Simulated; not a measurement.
**2 structures of NaAsF6: ranking of polymorphs by energy, by script**

Which structure of NaAsF6 is lowest? The task is a ranking of polymorphs by energy, for 2 structures of NaAsF6.

Computed with an electronic-structure code, driven from Python. Level of theory: DFT r2SCAN, plane waves, PAW.

## Step 1: The system

NaAsF6 R-3: The structure is trigonal, space group R-3 (No. 148). The conventional cell has a = 5.097 Å, b = 5.097 Å, c = 14.122 Å, α = 90.00°, β = 90.00°, γ = 120.00°. Na (site symmetry -3) has 6 F at 2.28 Å as nearest neighbours. As (site symmetry -3) has 6 F at 1.74 Å as nearest neighbours. Around F (site symmetry 1) lie 1 As at 1.74 Å and 1 Na at 2.28 Å.

NaAsF6 Fm-3m: The structure is cubic, space group Fm-3m (No. 225). Conventional cell: a = 7.966 Å, b = 7.966 Å, c = 7.966 Å, α = 90.00°, β = 90.00°, γ = 90.00°. Around Na (site symmetry m-3m) lie 6 F at 2.24 Å. As (site symmetry m-3m) has 6 F at 1.74 Å as nearest neighbours. F (site symmetry 4mm) is surrounded by 1 As at 1.74 Å and 1 Na at 2.24 Å.

The script holds or builds the structure itself.

## Step 2: Script

naasf6_polymorphs.py

```python
"""Relative energies of NaAsF6 phases, at the given cells."""

import warnings

import dft as az
import numpy as np
import spglib
from tabulate import tabulate

PHASES = {
    "R-3": (
        [(2.54832, 1.47127, 4.70729), (-2.54832, 1.47127, 4.70729), (0.0, -2.94254, 4.70729)],
        [
            ("Na", (0.5, 0.5, 0.5)),
            ("As", (0.0, 0.0, 0.0)),
            ("F", (0.34813, 0.07607, 0.79001)),
            ("F", (0.79001, 0.34813, 0.07607)),
            ("F", (0.07607, 0.79001, 0.34813)),
            ("F", (0.65187, 0.92393, 0.20999)),
            ("F", (0.20999, 0.65187, 0.92393)),
            ("F", (0.92393, 0.20999, 0.65187)),
        ],
    ),
    "Fm-3m": (
        [(0.0, 3.98305, 3.98305), (3.98305, 0.0, 3.98305), (3.98305, 3.98305, 0.0)],
        [
            ("Na", (0.5, 0.5, 0.5)),
            ("As", (0.0, 0.0, 0.0)),
            ("F", (0.78163, 0.78163, 0.21837)),
            ("F", (0.21837, 0.78163, 0.21837)),
            ("F", (0.78163, 0.21837, 0.21837)),
            ("F", (0.21837, 0.21837, 0.78163)),
            ("F", (0.78163, 0.21837, 0.78163)),
            ("F", (0.21837, 0.78163, 0.78163)),
        ],
    ),
}


def build(vectors, sites):
    crystal = az.Crystal(lattice=az.Lattice.of(vectors))
    for symbol, position in sites:
        crystal = crystal.atom(symbol, position)
    return crystal


def compute(name, crystal):
    calc = (
        crystal.calculation()
        .initial_density(normalization="atom")
        .basis(550, density_ratio=8)
        .functional("r2SCAN")
        .scf(tolerance=1e-08, max_iterations=60, self_checks="low")
        .mixing("broyden")
        .kpoints(spacing=0.4)
        .occupations("fixed")  # no smearing
        .stress()  # GPa
        .band_table()  # levels at the mesh points
    )
    return calc.run(threads=1)


def pressure_gpa(outcome):
    return float(np.trace(outcome.report["stress_gpa"]) / 3)


def space_group(outcome):
    sites = outcome.report["lattice"]["sites"]
    kinds = sorted({site["symbol"] for site in sites})
    cell = (outcome.lattice.cell_ang, [site["position_frac"] for site in sites], [kinds.index(site["symbol"]) for site in sites])
    return spglib.get_spacegroup(cell, symprec=0.01)

warnings.simplefilter("ignore")

phases = {name: build(*cell) for name, cell in PHASES.items()}

done = {}
for name, crystal in phases.items():
    try:
        done[name] = compute(name, crystal)
    except az.NonConvergedError as error:
        print(name, "did not converge:", str(error)[:120])

energy = {name: o.report["free_energy_ev"] / len(o.lattice.sites) for name, o in done.items()}
lowest = min(energy.values())
rows = [(name, len(o.lattice.sites), 1000 * (energy[name] - lowest), pressure_gpa(o), space_group(o)) for name, o in done.items()]
rows.sort(key=lambda row: row[2])
print(tabulate(rows, headers=["phase", "atoms", "dE (meV/atom)", "P (GPa)", "space group"], floatfmt=".4f", tablefmt="psql"))
print("lowest in energy:", rows[0][0])
```

## Step 3: The calls as engine input

The engine receives this input (first run):

```yaml
crystal:
  lattice:
    - [2.54832, 1.47127, 4.70729]
    - [-2.54832, 1.47127, 4.70729]
    - [0.0, -2.94254, 4.70729]
  atoms:
    - { symbol: Na, position: [0.5, 0.5, 0.5] }
    - { symbol: As, position: [0.0, 0.0, 0.0] }
    - { symbol: F, position: [0.34813, 0.07607, 0.79001] }
    - { symbol: F, position: [0.79001, 0.34813, 0.07607] }
    - { symbol: F, position: [0.07607, 0.79001, 0.34813] }
    - { symbol: F, position: [0.65187, 0.92393, 0.20999] }
    - { symbol: F, position: [0.20999, 0.65187, 0.92393] }
    - { symbol: F, position: [0.92393, 0.20999, 0.65187] }
basis:
  ecutwfc: 550.0
  ecutrho_ratio: 8
kpoints:
  mp_grid:
    kspacing: 0.4
hamiltonian:
  xc: r2scan
scf:
  max_iter: 60
  self_checks: low
  convergence:
    dr2_threshold: 1.0e-08
  mixing:
    algorithm: broyden
  occupations:
    method: fixed
  initial_density:
    normalization: atom
output:
  stress: true
  eigenvalues: true
```

## Step 4: Launch

Run with:

```sh
$ python naasf6_polymorphs.py
```

What it wrote:

```text
+---------+---------+-----------------+-----------+---------------+
| phase   |   atoms |   dE (meV/atom) |   P (GPa) | space group   |
|---------+---------+-----------------+-----------+---------------|
| R-3     |       8 |          0.0000 |   -0.4682 | R-3 (148)     |
| Fm-3m   |       8 |         10.0960 |   -0.1954 | Fm-3m (225)   |
+---------+---------+-----------------+-----------+---------------+
lowest in energy: R-3
```

It took 36 s on 1 thread of Arm Neoverse V1, shared host; peak memory 1.7 GiB.

## Step 5: Inputs of later runs

The engine's inputs for the other runs:

Run 2, against run 1:

```diff
@@ -3,3 +3,3 @@
-    - [2.54832, 1.47127, 4.70729]
-    - [-2.54832, 1.47127, 4.70729]
-    - [0.0, -2.94254, 4.70729]
+    - [0.0, 3.98305, 3.98305]
+    - [3.98305, 0.0, 3.98305]
+    - [3.98305, 3.98305, 0.0]
@@ -9,6 +9,6 @@
-    - { symbol: F, position: [0.34813, 0.07607, 0.79001] }
-    - { symbol: F, position: [0.79001, 0.34813, 0.07607] }
-    - { symbol: F, position: [0.07607, 0.79001, 0.34813] }
-    - { symbol: F, position: [0.65187, 0.92393, 0.20999] }
-    - { symbol: F, position: [0.20999, 0.65187, 0.92393] }
-    - { symbol: F, position: [0.92393, 0.20999, 0.65187] }
+    - { symbol: F, position: [0.78163, 0.78163, 0.21837] }
+    - { symbol: F, position: [0.21837, 0.78163, 0.21837] }
+    - { symbol: F, position: [0.78163, 0.21837, 0.21837] }
+    - { symbol: F, position: [0.21837, 0.21837, 0.78163] }
+    - { symbol: F, position: [0.78163, 0.21837, 0.78163] }
+    - { symbol: F, position: [0.21837, 0.78163, 0.78163] }
```

## Step 6: The engine's runs

One row for each of the 2 runs:

```
run  space group  energy from run 1 (meV/atom)  pressure (GPa)  gap on the mesh (eV)  SCF cycles  CPU time (s)
  1          R-3                          0.00           -0.47                  6.58          10            21
  2        Fm-3m                         10.10           -0.20                  6.47          10            14
```

## Step 7: What came out

```
        quantity          value
   runs compared              2
          lowest    run 1 (R-3)
next above it by  10.1 meV/atom
```

In words: By space group at the end of each run: R-3 (+0 meV an atom, 13.2 Å³) and Fm-3m (+10 meV an atom, 15.8 Å³). These settings explore the input space; cutoff and mesh may be short of convergence. The program warned that this SCF threshold is loose for forces or stresses. The cells come from databases of deposited and of computed structures, and not all need be stable phases. The ranking holds among these structures alone, at zero temperature; the ground state may be another structure. Differences under about 10 meV an atom lie within the error of mesh and functional.
